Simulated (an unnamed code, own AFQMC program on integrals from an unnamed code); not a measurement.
# SiGeS (triplet): AFQMC on the coupled-cluster ladder at angle Ge1–Si2–S3 = 160.0°, cc-pVDZ, part 2 of 2

unnamed code, Gaussian basis, and an in-house AFQMC program on its integrals; all values are calculated; cc-pVDZ, frozen cores. The steps go on from the part before.

## Step 8: CCSD(T) on UHF

in.yaml

```yaml
crystal:
  periodic: [false, false, false]
  atoms:
    - {symbol: Ge, position_ang: [0.155751, 0.000000, 2.153709]}
    - {symbol: Si, position_ang: [-0.245880, 0.000000, -0.124053]}
    - {symbol: S, position_ang: [0.090129, 0.000000, -2.029656]}
basis:
  gaussian: {orbitals: cc-pVDZ}
magnetization: {spin_polarized: true, initial_magnetization: 2}
correlation: {method: ccsd_t, electrons: outside_noble_gas, hamiltonian_folder: ham}
```

On the command line:

```console
$ dft run in.yaml --threads 1 --pin off --events-out ev --progress --plain --max-ram 1382MiB
```

Standard output:

```text
Functional definition: HF
  name "HF"
  cite "Fock, Z. Phys. 61, 126 (1930) doi:10.1007/BF01340294"
  parent pbe
  exchange = exact_x
  correlation = 0
706 factors; integrals over basis functions are off by at most 8.0e-4 eV
mean field evaluation 1: about -75150.2909 eV, gradient 1.3e1 eV
mean field evaluation 2: about -75150.2980 eV, gradient 1.3e1 eV
mean field evaluation 4: about -75152.0258 eV, gradient 2.0e0 eV
mean field evaluation 8: about -75152.1124 eV, gradient 2.0e-1 eV
mean field evaluation 16: about -75151.4140 eV, gradient 8.8e0 eV
mean field evaluation 32: about -75149.2059 eV, gradient 1.7e0 eV
mean field evaluation 64: about -75149.3138 eV, gradient 2.9e-2 eV
mean field evaluation 96: about -75150.0730 eV, gradient 2.0e-1 eV
mean field -75152.11483954 eV, -2761.7892804202 hartree, gradient 1.6e-6 eV, S^2 2.038730; 4 other end points of the search recorded, 0 dependent functions left out
determinant -75152.11483954 eV, -2761.7892804202 hartree, with singles and doubles -75160.09150325 eV, -2762.0824174047 hartree
determinant -75149.43592775 eV, -2761.6908322276 hartree, with singles and doubles -75157.02114848 eV, -2761.9695839478 hartree
determinant -75149.31395701 eV, -2761.6863498856 hartree, with singles and doubles -75157.07422145 eV, -2761.9715343437 hartree
24 core orbitals not correlated: weight in the atoms' cores, before any rotation towards them, 1.000 or more for the frozen orbitals, at most 0.000 for the correlated occupied ones
reference -75152.11483954 eV, -2761.7892804202 hartree; 8, 6 occupied and 31, 33 virtual orbitals, 706 factors
second order -7.11984061 eV of doubles, -0.00000000 eV of singles
cycle   1  -7.97716851 eV  change   -5.0e-4 eV  update   2.2e-3
cycle   2  -7.97775411 eV  change   -5.9e-4 eV  update   1.6e-3
cycle   3  -7.97770252 eV  change    5.2e-5 eV  update   8.1e-4
cycle   4  -7.97800617 eV  change   -3.0e-4 eV  update   2.8e-4
cycle   5  -7.97831980 eV  change   -3.1e-4 eV  update   9.9e-5
cycle   6  -7.97840838 eV  change   -8.9e-5 eV  update   5.7e-5
cycle   7  -7.97837065 eV  change    3.8e-5 eV  update   3.0e-5
cycle   8  -7.97834086 eV  change    3.0e-5 eV  update   1.3e-5
cycle   9  -7.97834151 eV  change   -6.5e-7 eV  update   6.2e-6
perturbative correction -0.41762212 eV, -0.0153473299 hartree
Total energy: -75160.51080318 eV, -2762.0978263927 hartree
```

Run time: 4.1 s. Hardware: 1 thread of AMD EPYC 9R45 (Zen 5), shared host.

From the report: ⟨S²⟩ of the determinant 2.039 (pure triplet: 2.00); correlation -8.3960 eV; T1 0.029; largest double amplitude 0.06.

This run also writes the integrals to the folder ham.

## Step 9: CCSDT(Q) on UHF

in.yaml, as its differences from that of step 8:

```diff
@@ -9,2 +9,2 @@
 magnetization: {spin_polarized: true, initial_magnetization: 2}
-correlation: {method: ccsd_t, electrons: outside_noble_gas, hamiltonian_folder: ham}
+correlation: {method: ccsdt_q, electrons: outside_noble_gas}
```

Launched as before.

Standard output:

```text
Functional definition: HF
  name "HF"
  cite "Fock, Z. Phys. 61, 126 (1930) doi:10.1007/BF01340294"
  parent pbe
  exchange = exact_x
  correlation = 0
1213 factors; integrals over basis functions are off by at most 1.6e-7 eV
mean field evaluation 1: about -75150.2910 eV, gradient 1.3e1 eV
mean field evaluation 2: about -75150.2983 eV, gradient 1.3e1 eV
mean field evaluation 4: about -75152.0260 eV, gradient 2.0e0 eV
mean field evaluation 8: about -75152.1125 eV, gradient 2.0e-1 eV
mean field evaluation 16: about -75151.4142 eV, gradient 8.8e0 eV
mean field evaluation 32: about -75149.2060 eV, gradient 1.7e0 eV
mean field evaluation 64: about -75149.3140 eV, gradient 1.7e-2 eV
mean field evaluation 96: about -75150.0978 eV, gradient 1.9e-1 eV
mean field -75152.11493160 eV, -2761.7892838033 hartree, gradient 1.6e-6 eV, S^2 2.038731; 5 other end points of the search recorded, 0 dependent functions left out
determinant -75152.11493160 eV, -2761.7892838033 hartree, with singles and doubles -75160.09159450 eV, -2762.0824207579 hartree
determinant -75150.11362070 eV, -2761.7157369842 hartree, with singles and doubles -75157.86265853 eV, -2762.0005088718 hartree
determinant -75149.43601623 eV, -2761.6908354794 hartree, with singles and doubles -75157.02126356 eV, -2761.9695881771 hartree
determinant -75149.31404670 eV, -2761.6863531815 hartree, with singles and doubles -75157.07434105 eV, -2761.9715387388 hartree
24 core orbitals not correlated: weight in the atoms' cores, before any rotation towards them, 1.000 or more for the frozen orbitals, at most 0.000 for the correlated occupied ones
reference -75152.11493160 eV, -2761.7892838033 hartree; 8, 6 occupied and 31, 33 virtual orbitals, 1213 factors
second order -7.11983895 eV of doubles, -0.00000000 eV of singles
cycle   1  -7.58280176 eV  change   -4.6e-1 eV  update   1.3e-1
cycle   2  -8.03347260 eV  change   -4.5e-1 eV  update   7.4e-2
cycle   3  -8.45893263 eV  change   -4.3e-1 eV  update   4.3e-2
cycle   4  -8.45335275 eV  change    5.6e-3 eV  update   1.7e-2
cycle   5  -8.43220661 eV  change    2.1e-2 eV  update   1.1e-2
cycle   6  -8.44332413 eV  change   -1.1e-2 eV  update   5.2e-3
cycle   7  -8.44852208 eV  change   -5.2e-3 eV  update   3.0e-3
cycle   8  -8.44672616 eV  change    1.8e-3 eV  update   1.6e-3
cycle   9  -8.44646337 eV  change    2.6e-4 eV  update   9.3e-4
cycle  10  -8.44735712 eV  change   -8.9e-4 eV  update   4.3e-4
cycle  11  -8.44659396 eV  change    7.6e-4 eV  update   2.6e-4
cycle  12  -8.44688115 eV  change   -2.9e-4 eV  update   1.4e-4
cycle  13  -8.44689584 eV  change   -1.5e-5 eV  update   6.8e-5
cycle  14  -8.44688285 eV  change    1.3e-5 eV  update   3.8e-5
cycle  15  -8.44689846 eV  change   -1.6e-5 eV  update   1.9e-5
cycle  16  -8.44690217 eV  change   -3.7e-6 eV  update   1.1e-5
cycle  17  -8.44690586 eV  change   -3.7e-6 eV  update   7.0e-6
cycle  18  -8.44691192 eV  change   -6.1e-6 eV  update   3.6e-6
cycle  19  -8.44691104 eV  change    8.8e-7 eV  update   2.1e-6
cycle  20  -8.44691011 eV  change    9.2e-7 eV  update   1.2e-6
perturbative correction -0.04211353 eV, -0.0015476437 hartree
Total energy: -75160.60395525 eV, -2762.1012496682 hartree
```

It took 26 s on 1 thread of AMD EPYC 9R45 (Zen 5), shared host; peak memory 0.58 GiB.

From the report: ⟨S²⟩ of the determinant 2.039 (pure triplet: 2.00); correlation -8.4890 eV; T1 0.032; largest double amplitude 0.07.

## Step 10: Phaseless AFQMC, CISD trial on UHF

It reads the integrals that the CCSD(T) run on this determinant wrote.

On the command line:

```console
$ afqmc ham --method phaseless --trial cisd --walkers 60 --populations 1 --least-time 40 --time-step 0.005 --steps-per-block 50 --equilibration-blocks 28 --max-blocks 300 --target-error 0.00045 --factor-cut 1e-05 --start spin_pure --seed 8757 --release-times 0.24,0.51,0.99,1.62,2.4 --release-step 0.03 --release-every 4 --taylor-order 6
```

Standard output:

```text
orbitals 39  electrons 8 6  factors 300 of 706
reference energy -2761.78928042 Eh
CCSD correlation -0.29319867 Eh in 15 cycles, weight of the determinant in the CISD state 0.8100
energy of the start -2762.080116 Eh
 block  time / (1/Eh)  mean weight  energy / Eh
     1     0.250  1.0007  -2762.074166
     2     0.500  0.9999  -2762.076132
     3     0.750  1.0018  -2762.080544
     4     1.000  0.9997  -2762.080809
     5     1.250  0.9996  -2762.084051
     6     1.500  1.0008  -2762.086493
     7     1.750  1.0011  -2762.091682
     8     2.000  0.9997  -2762.095810
     9     2.250  0.9992  -2762.092771
    10     2.500  0.9997  -2762.098493
    17     4.250  1.0006  -2762.106190
    25     6.250  1.0001  -2762.102916
    33     8.250  1.0023  -2762.109274
    41    10.250  0.9994  -2762.096954
    49    12.250  1.0000  -2762.124005
    57    14.250  1.0025  -2762.102306
    65    16.250  1.0012  -2762.097570
    73    18.250  1.0008  -2762.101816
    81    20.250  1.0022  -2762.093366
    89    22.250  0.9994  -2762.091547
    97    24.250  0.9992  -2762.090444
   105    26.250  0.9978  -2762.096775
   113    28.250  0.9995  -2762.101548
   121    30.250  0.9983  -2762.097172
   129    32.250  1.0004  -2762.103741
   137    34.250  1.0011  -2762.097406
   145    36.250  0.9998  -2762.095888
   153    38.250  0.9995  -2762.088076
   161    40.250  1.0003  -2762.092095
   169    42.250  1.0013  -2762.101277
   177    44.250  1.0011  -2762.094767
   185    46.250  0.9987  -2762.093812
   193    48.250  0.9972  -2762.098605
   201    50.250  0.9946  -2762.090796
   209    52.250  1.0005  -2762.100770
   217    54.250  1.0011  -2762.097843
   225    56.250  1.0004  -2762.103461
   233    58.250  0.9984  -2762.093495
   241    60.250  0.9998  -2762.098855
   249    62.250  1.0025  -2762.097313
   257    64.250  1.0025  -2762.088269
   265    66.250  0.9995  -2762.092563
   273    68.250  1.0028  -2762.104876
   281    70.250  0.9988  -2762.101879
   289    72.250  1.0002  -2762.094669
   297    74.250  1.0008  -2762.102608
   305    76.250  1.0006  -2762.104928
   313    78.250  1.0004  -2762.100780
   321    80.250  1.0020  -2762.094534
blocks merged  error / Eh  count
     1  0.000386  300
     2  0.000453  150
     4  0.000550  75
     8  0.000637  37
    16  0.000697  18
    32  0.000715  9
released: time / (1/Eh)  energy / Eh  error  mean overlap
  0.24  -2762.097674  0.000797  1.0002
  0.51  -2762.098247  0.000729  1.0032
  0.99  -2762.098589  0.000762  1.0074
  1.62  -2762.098672  0.001048  1.0243
  2.40  -2762.097525  0.001201  1.0654
energy -2762.098052 +/- 0.000697 Eh
```

Energy -75160.5170 ± 0.0190 eV. Caveats: constraint bias not in the error; error above the target.

## Step 11: All levels side by side

On the UHF determinant, counted from CCSDT(Q) (a yardstick, not exact):

```tsv
level	energy (eV)	from CCSDT(Q) (kcal/mol)	statistical error (kcal/mol)
HF	-75152.1148	+195.76	
MP2	-75159.2347	+31.58	
CCSD	-75160.0932	+11.78	
CCSD(T)	-75160.5108	+2.15	
CCSDT(Q)	-75160.6040	0.00	
Phaseless AFQMC, CISD trial, step 0.005, 60 walkers	-75160.5170	+2.01	0.44
```

The functionals' totals stand on their own zeros and serve differences with other points: PBE -75212.677 eV; r2SCAN -75227.963 eV; PBE0 -75215.472 eV; B3LYP -75231.765 eV; wB97M-V -75225.505 eV; B2PLYP -75211.121 eV.

## Step 12: What came out

The summary covers parts 1 to 2.

| quantity | value |
| --- | --- |
| CCSD(T) on UHF from CCSDT(Q) | +2.15 kcal/mol |
| Phaseless AFQMC, CISD trial on UHF from CCSDT(Q) | +2.01 ± 0.44 kcal/mol |

What this shows: On UHF the phaseless walk with the CISD trial lies +2.01 kcal/mol from CCSDT(Q), 5 times its error bar. Error bars are statistical and leave out the constraint, the time step and what remains of the start.
